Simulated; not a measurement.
# GeF (doublet): PBE, BLYP, r2SCAN, B97M-V, PBE0, B3LYP, wB97M-V, B2PLYP over vertical spin and charge gaps, def2-QZVPP, part 2 of 3

Gaussian basis; def2-QZVPP, all electrons in the functionals, frozen cores in the correlation of double hybrids and RPA. The steps go on from the part before.

**14. B97M-V, charge 0, doublet**

The input, in.yaml:

```yaml
crystal:
  periodic: [false, false, false]
  atoms:
    - {symbol: Ge, position_ang: [0.000000, 0.000000, 0.000000]}
    - {symbol: F, position_ang: [0.000000, 0.000000, 1.755700]}
basis:
  gaussian: {orbitals: "def2-QZVPP.json"}
magnetization: {spin_polarized: true, initial_magnetization: 1}
hamiltonian: {xc: {name: B97M-V}}
```

On the command line:

```sh
dft run in.yaml --threads 1 --pin off --events-out ev --progress --plain --max-ram 2393MiB
```

Output (excerpt; [...] marks lines left out):

```text
Functional definition: B97M-V
  name "B97M-V"
  cite "Mardirossian & Head-Gordon, J. Chem. Phys. 142, 074111 (2015) doi:10.1063/1.4907719"
  cite "Becke, J. Chem. Phys. 107, 8554 (1997) doi:10.1063/1.475007"
  cite "Vydrov & Van Voorhis, J. Chem. Phys. 133, 244103 (2010) doi:10.1063/1.3521275"
  # Of w^i u^j: cxij and so on, Table III.
[...]
  gx(w, u) = cx00 + cx01*u + cx02*u^2 + (cx10 + cx11*u)*w
[...]
  gos(w, u) = cos00 + cos01*u + cos03*u^3 + cos10*w + cos32*w^3*u^2
[...]
      + integral(e_c_pw_mod_opposite_spin*gos(b97_w_opposite, b97_u_opposite)) + vv10(b, c)
688 factors; their error is unknown
[...]
mean field -59225.60054599 eV, -2176.5006755111 hartree, gradient 4.4e-5 eV, S^2 0.753392; 1 other end points of the search recorded, 0 dependent functions left out
reference -59225.60059174 eV, -2176.5006771925 hartree; 21, 20 occupied and 125, 126 virtual orbitals, 688 factors
Total energy: -59225.60059174 eV, -2176.5006771925 hartree
```

Run time: 17 s. Hardware: 1 thread of Arm Neoverse V1, shared host; peak memory 0.28 GiB.

From the report: ⟨S²⟩ of the determinant 0.753 (pure doublet: 0.75).

**15. B97M-V, charge 0, quartet**

Changes to in.yaml since step 14:

```diff
@@ -7,3 +7,3 @@
   gaussian: {orbitals: "def2-QZVPP.json"}
-magnetization: {spin_polarized: true, initial_magnetization: 1}
+magnetization: {spin_polarized: true, initial_magnetization: 3}
 hamiltonian: {xc: {name: B97M-V}}
```

Launched as before.

Output (excerpt; [...] marks lines left out):

```text
Functional definition: B97M-V
  name "B97M-V"
  cite "Mardirossian & Head-Gordon, J. Chem. Phys. 142, 074111 (2015) doi:10.1063/1.4907719"
  cite "Becke, J. Chem. Phys. 107, 8554 (1997) doi:10.1063/1.475007"
  cite "Vydrov & Van Voorhis, J. Chem. Phys. 133, 244103 (2010) doi:10.1063/1.3521275"
  # Of w^i u^j: cxij and so on, Table III.
[...]
  gx(w, u) = cx00 + cx01*u + cx02*u^2 + (cx10 + cx11*u)*w
[...]
  gos(w, u) = cos00 + cos01*u + cos03*u^3 + cos10*w + cos32*w^3*u^2
[...]
      + integral(e_c_pw_mod_opposite_spin*gos(b97_w_opposite, b97_u_opposite)) + vv10(b, c)
688 factors; their error is unknown
[...]
mean field -59221.28134330 eV, -2176.3419477399 hartree, gradient 7.9e-5 eV, S^2 3.752725; 0 other end points of the search recorded, 0 dependent functions left out
reference -59221.28139164 eV, -2176.3419495167 hartree; 22, 19 occupied and 124, 127 virtual orbitals, 688 factors
Total energy: -59221.28139164 eV, -2176.3419495167 hartree
```

Wall time 12 s (1 thread of Arm Neoverse V1, shared host).

From the report: ⟨S²⟩ of the determinant 3.753 (pure quartet: 3.75).

From charge 0, doublet: +4.319 eV.

**16. B97M-V, charge 1, singlet**

Changes to in.yaml since step 15:

```diff
@@ -7,3 +7,3 @@
   gaussian: {orbitals: "def2-QZVPP.json"}
-magnetization: {spin_polarized: true, initial_magnetization: 3}
+total_charge: 1
 hamiltonian: {xc: {name: B97M-V}}
```

Launched as before.

Output (excerpt; [...] marks lines left out):

```text
Functional definition: B97M-V
  name "B97M-V"
  cite "Mardirossian & Head-Gordon, J. Chem. Phys. 142, 074111 (2015) doi:10.1063/1.4907719"
  cite "Becke, J. Chem. Phys. 107, 8554 (1997) doi:10.1063/1.475007"
  cite "Vydrov & Van Voorhis, J. Chem. Phys. 133, 244103 (2010) doi:10.1063/1.3521275"
  # Of w^i u^j: cxij and so on, Table III.
[...]
  gx(w, u) = cx00 + cx01*u + cx02*u^2 + (cx10 + cx11*u)*w
[...]
  gos(w, u) = cos00 + cos01*u + cos03*u^3 + cos10*w + cos32*w^3*u^2
[...]
      + integral(e_c_pw_mod_opposite_spin*gos(b97_w_opposite, b97_u_opposite)) + vv10(b, c)
688 factors; their error is unknown
[...]
mean field -59218.09289689 eV, -2176.2247744956 hartree, gradient 5.4e-6 eV, S^2 0.000000; 0 other end points of the search recorded, 0 dependent functions left out
reference -59218.09293923 eV, -2176.2247760517 hartree; 20, 20 occupied and 126, 126 virtual orbitals, 688 factors
Total energy: -59218.09293923 eV, -2176.2247760517 hartree
```

Wall time 6.5 s (1 thread of Arm Neoverse V1, shared host).

From charge 0, doublet: +7.508 eV.

**17. B97M-V, charge 1, triplet**

Changes to in.yaml since step 16:

```diff
@@ -8,2 +8,3 @@
 total_charge: 1
+magnetization: {spin_polarized: true, initial_magnetization: 2}
 hamiltonian: {xc: {name: B97M-V}}
```

The command is unchanged.

Output (excerpt; [...] marks lines left out):

```text
Functional definition: B97M-V
  name "B97M-V"
  cite "Mardirossian & Head-Gordon, J. Chem. Phys. 142, 074111 (2015) doi:10.1063/1.4907719"
  cite "Becke, J. Chem. Phys. 107, 8554 (1997) doi:10.1063/1.475007"
  cite "Vydrov & Van Voorhis, J. Chem. Phys. 133, 244103 (2010) doi:10.1063/1.3521275"
  # Of w^i u^j: cxij and so on, Table III.
[...]
  gx(w, u) = cx00 + cx01*u + cx02*u^2 + (cx10 + cx11*u)*w
[...]
  gos(w, u) = cos00 + cos01*u + cos03*u^3 + cos10*w + cos32*w^3*u^2
[...]
      + integral(e_c_pw_mod_opposite_spin*gos(b97_w_opposite, b97_u_opposite)) + vv10(b, c)
688 factors; their error is unknown
[...]
mean field -59213.12981132 eV, -2176.0423844651 hartree, gradient 3.3e-5 eV, S^2 2.004264; 8 other end points of the search recorded, 0 dependent functions left out
reference -59213.12986438 eV, -2176.0423864148 hartree; 21, 19 occupied and 125, 127 virtual orbitals, 688 factors
Total energy: -59213.12986438 eV, -2176.0423864148 hartree
```

Wall time 68 s (1 thread of Arm Neoverse V1, shared host); peak memory 0.34 GiB.

From the report: ⟨S²⟩ of the determinant 2.004 (pure triplet: 2.00).

From charge 0, doublet: +12.471 eV.

**18. PBE0, charge 0, doublet**

The input, in.yaml:

```yaml
crystal:
  periodic: [false, false, false]
  atoms:
    - {symbol: Ge, position_ang: [0.000000, 0.000000, 0.000000]}
    - {symbol: F, position_ang: [0.000000, 0.000000, 1.755700]}
basis:
  gaussian: {orbitals: "def2-QZVPP.json"}
magnetization: {spin_polarized: true, initial_magnetization: 1}
hamiltonian: {xc: {name: PBE0}}
output: {orbitals: {seedname: orbitals}}
```

The command is unchanged.

Output (excerpt; [...] marks lines left out):

```text
Functional definition: PBE0
  name "PBE0"
  cite "Adamo & Barone, J. Chem. Phys. 110, 6158 (1999) doi:10.1063/1.478522"
  cite "Perdew, Burke & Ernzerhof, Phys. Rev. Lett. 77, 3865 (1996) doi:10.1103/PhysRevLett.77.3865"
  parent pbe
[...]
735 factors; their error is unknown
[...]
mean field -59227.61984796 eV, -2176.5748834899 hartree, gradient 8.9e-6 eV, S^2 0.754395; 0 other end points of the search recorded, 0 dependent functions left out
reference -59227.61987195 eV, -2176.5748843717 hartree; 21, 20 occupied and 125, 126 virtual orbitals, 735 factors
Total energy: -59227.61987195 eV, -2176.5748843717 hartree
```

Wall time 5.5 s (1 thread of Arm Neoverse V1, shared host); peak memory 0.27 GiB.

From the report: ⟨S²⟩ of the determinant 0.754 (pure doublet: 0.75).

**19. PBE0, charge 0, quartet**

Changes to in.yaml since step 18:

```diff
@@ -7,3 +7,3 @@
   gaussian: {orbitals: "def2-QZVPP.json"}
-magnetization: {spin_polarized: true, initial_magnetization: 1}
+magnetization: {spin_polarized: true, initial_magnetization: 3}
 hamiltonian: {xc: {name: PBE0}}
```

Launched as before.

Output (excerpt; [...] marks lines left out):

```text
Functional definition: PBE0
  name "PBE0"
  cite "Adamo & Barone, J. Chem. Phys. 110, 6158 (1999) doi:10.1063/1.478522"
  cite "Perdew, Burke & Ernzerhof, Phys. Rev. Lett. 77, 3865 (1996) doi:10.1103/PhysRevLett.77.3865"
  parent pbe
[...]
735 factors; their error is unknown
[...]
mean field -59223.59028589 eV, -2176.4267998153 hartree, gradient 3.0e-5 eV, S^2 3.753259; 0 other end points of the search recorded, 0 dependent functions left out
reference -59223.59031155 eV, -2176.4268007581 hartree; 22, 19 occupied and 124, 127 virtual orbitals, 735 factors
Total energy: -59223.59031155 eV, -2176.4268007581 hartree
```

Run time: 5 s. Hardware: 1 thread of Arm Neoverse V1, shared host; peak memory 0.27 GiB.

From the report: ⟨S²⟩ of the determinant 3.753 (pure quartet: 3.75).

From charge 0, doublet: +4.030 eV.

**20. PBE0, charge 1, singlet**

Changes to in.yaml since step 19:

```diff
@@ -7,3 +7,3 @@
   gaussian: {orbitals: "def2-QZVPP.json"}
-magnetization: {spin_polarized: true, initial_magnetization: 3}
+total_charge: 1
 hamiltonian: {xc: {name: PBE0}}
```

Same command.

Output (excerpt; [...] marks lines left out):

```text
Functional definition: PBE0
  name "PBE0"
  cite "Adamo & Barone, J. Chem. Phys. 110, 6158 (1999) doi:10.1063/1.478522"
  cite "Perdew, Burke & Ernzerhof, Phys. Rev. Lett. 77, 3865 (1996) doi:10.1103/PhysRevLett.77.3865"
  parent pbe
[...]
735 factors; their error is unknown
[...]
mean field -59219.99332679 eV, -2176.2946140063 hartree, gradient 8.6e-5 eV, S^2 0.000000; 0 other end points of the search recorded, 0 dependent functions left out
reference -59219.99334879 eV, -2176.2946148149 hartree; 20, 20 occupied and 126, 126 virtual orbitals, 735 factors
Total energy: -59219.99334879 eV, -2176.2946148149 hartree
```

Wall time 2.8 s (1 thread of Arm Neoverse V1, shared host).

From charge 0, doublet: +7.627 eV.

**21. PBE0, charge 1, triplet**

Changes to in.yaml since step 20:

```diff
@@ -8,2 +8,3 @@
 total_charge: 1
+magnetization: {spin_polarized: true, initial_magnetization: 2}
 hamiltonian: {xc: {name: PBE0}}
```

Same command.

Output (excerpt; [...] marks lines left out):

```text
Functional definition: PBE0
  name "PBE0"
  cite "Adamo & Barone, J. Chem. Phys. 110, 6158 (1999) doi:10.1063/1.478522"
  cite "Perdew, Burke & Ernzerhof, Phys. Rev. Lett. 77, 3865 (1996) doi:10.1103/PhysRevLett.77.3865"
  parent pbe
[...]
735 factors; their error is unknown
[...]
mean field -59215.20243868 eV, -2176.1185521155 hartree, gradient 1.1e-5 eV, S^2 2.007181; 1 other end points of the search recorded, 0 dependent functions left out
reference -59215.20246691 eV, -2176.1185531532 hartree; 21, 19 occupied and 125, 127 virtual orbitals, 735 factors
Total energy: -59215.20246691 eV, -2176.1185531532 hartree
```

It took 6.5 s on 1 thread of Arm Neoverse V1, shared host; peak memory 0.27 GiB.

From the report: ⟨S²⟩ of the determinant 2.007 (pure triplet: 2.00).

From charge 0, doublet: +12.417 eV.

**22. B3LYP, charge 0, doublet**

The input, in.yaml:

```yaml
crystal:
  periodic: [false, false, false]
  atoms:
    - {symbol: Ge, position_ang: [0.000000, 0.000000, 0.000000]}
    - {symbol: F, position_ang: [0.000000, 0.000000, 1.755700]}
basis:
  gaussian: {orbitals: "def2-QZVPP.json"}
magnetization: {spin_polarized: true, initial_magnetization: 1}
hamiltonian: {xc: {name: B3LYP}}
```

The command is unchanged.

Output (excerpt; [...] marks lines left out):

```text
Functional definition: B3LYP
  name "B3LYP"
  cite "Stephens, Devlin, Chabalowski & Frisch, J. Phys. Chem. 98, 11623 (1994) doi:10.1021/j100096a001"
  cite "Becke, Phys. Rev. A 38, 3098 (1988) doi:10.1103/PhysRevA.38.3098"
  cite "Lee, Yang & Parr, Phys. Rev. B 37, 785 (1988) doi:10.1103/PhysRevB.37.785"
  cite "Vosko, Wilk & Nusair, Can. J. Phys. 58, 1200 (1980) doi:10.1139/p80-159"
[...]
735 factors; their error is unknown
[...]
mean field -59238.77931314 eV, -2176.9849862711 hartree, gradient 3.7e-5 eV, S^2 0.752818; 1 other end points of the search recorded, 0 dependent functions left out
reference -59238.77948525 eV, -2176.9849925961 hartree; 21, 20 occupied and 125, 126 virtual orbitals, 735 factors
Total energy: -59238.77948525 eV, -2176.9849925961 hartree
```

It took 7.5 s on 1 thread of Arm Neoverse V1, shared host; peak memory 0.27 GiB.

From the report: ⟨S²⟩ of the determinant 0.753 (pure doublet: 0.75).

**23. B3LYP, charge 0, quartet**

Changes to in.yaml since step 22:

```diff
@@ -7,3 +7,3 @@
   gaussian: {orbitals: "def2-QZVPP.json"}
-magnetization: {spin_polarized: true, initial_magnetization: 1}
+magnetization: {spin_polarized: true, initial_magnetization: 3}
 hamiltonian: {xc: {name: B3LYP}}
```

Launched as before.

Output (excerpt; [...] marks lines left out):

```text
Functional definition: B3LYP
  name "B3LYP"
  cite "Stephens, Devlin, Chabalowski & Frisch, J. Phys. Chem. 98, 11623 (1994) doi:10.1021/j100096a001"
  cite "Becke, Phys. Rev. A 38, 3098 (1988) doi:10.1103/PhysRevA.38.3098"
  cite "Lee, Yang & Parr, Phys. Rev. B 37, 785 (1988) doi:10.1103/PhysRevB.37.785"
  cite "Vosko, Wilk & Nusair, Can. J. Phys. 58, 1200 (1980) doi:10.1139/p80-159"
[...]
735 factors; their error is unknown
[...]
mean field -59234.38704875 eV, -2176.8235735320 hartree, gradient 2.5e-5 eV, S^2 3.753163; 0 other end points of the search recorded, 0 dependent functions left out
reference -59234.38722366 eV, -2176.8235799598 hartree; 22, 19 occupied and 124, 127 virtual orbitals, 735 factors
Total energy: -59234.38722366 eV, -2176.8235799598 hartree
```

Wall time 4.8 s (1 thread of Arm Neoverse V1, shared host); peak memory 0.27 GiB.

From the report: ⟨S²⟩ of the determinant 3.753 (pure quartet: 3.75).

From charge 0, doublet: +4.392 eV.

**24. B3LYP, charge 1, singlet**

Changes to in.yaml since step 23:

```diff
@@ -7,3 +7,3 @@
   gaussian: {orbitals: "def2-QZVPP.json"}
-magnetization: {spin_polarized: true, initial_magnetization: 3}
+total_charge: 1
 hamiltonian: {xc: {name: B3LYP}}
```

Launched as before.

Output (excerpt; [...] marks lines left out):

```text
Functional definition: B3LYP
  name "B3LYP"
  cite "Stephens, Devlin, Chabalowski & Frisch, J. Phys. Chem. 98, 11623 (1994) doi:10.1021/j100096a001"
  cite "Becke, Phys. Rev. A 38, 3098 (1988) doi:10.1103/PhysRevA.38.3098"
  cite "Lee, Yang & Parr, Phys. Rev. B 37, 785 (1988) doi:10.1103/PhysRevB.37.785"
  cite "Vosko, Wilk & Nusair, Can. J. Phys. 58, 1200 (1980) doi:10.1139/p80-159"
[...]
735 factors; their error is unknown
[...]
mean field -59231.16317026 eV, -2176.7050981825 hartree, gradient 2.9e-5 eV, S^2 0.000000; 0 other end points of the search recorded, 0 dependent functions left out
reference -59231.16334333 eV, -2176.7051045430 hartree; 20, 20 occupied and 126, 126 virtual orbitals, 735 factors
Total energy: -59231.16334333 eV, -2176.7051045430 hartree
```

It took 3.2 s on 1 thread of Arm Neoverse V1, shared host.

From charge 0, doublet: +7.616 eV.

**25. B3LYP, charge 1, triplet**

Changes to in.yaml since step 24:

```diff
@@ -8,2 +8,3 @@
 total_charge: 1
+magnetization: {spin_polarized: true, initial_magnetization: 2}
 hamiltonian: {xc: {name: B3LYP}}
```

The command is unchanged.

Output (excerpt; [...] marks lines left out):

```text
Functional definition: B3LYP
  name "B3LYP"
  cite "Stephens, Devlin, Chabalowski & Frisch, J. Phys. Chem. 98, 11623 (1994) doi:10.1021/j100096a001"
  cite "Becke, Phys. Rev. A 38, 3098 (1988) doi:10.1103/PhysRevA.38.3098"
  cite "Lee, Yang & Parr, Phys. Rev. B 37, 785 (1988) doi:10.1103/PhysRevB.37.785"
  cite "Vosko, Wilk & Nusair, Can. J. Phys. 58, 1200 (1980) doi:10.1139/p80-159"
[...]
735 factors; their error is unknown
[...]
mean field -59226.13819564 eV, -2176.5204337716 hartree, gradient 1.2e-5 eV, S^2 2.005860; 3 other end points of the search recorded, 0 dependent functions left out
reference -59226.13837837 eV, -2176.5204404867 hartree; 21, 19 occupied and 125, 127 virtual orbitals, 735 factors
Total energy: -59226.13837837 eV, -2176.5204404867 hartree
```

Run time: 9.5 s. Hardware: 1 thread of Arm Neoverse V1, shared host; peak memory 0.27 GiB.

From the report: ⟨S²⟩ of the determinant 2.006 (pure triplet: 2.00).

From charge 0, doublet: +12.641 eV.

(Part 2 of 3 ends here.)
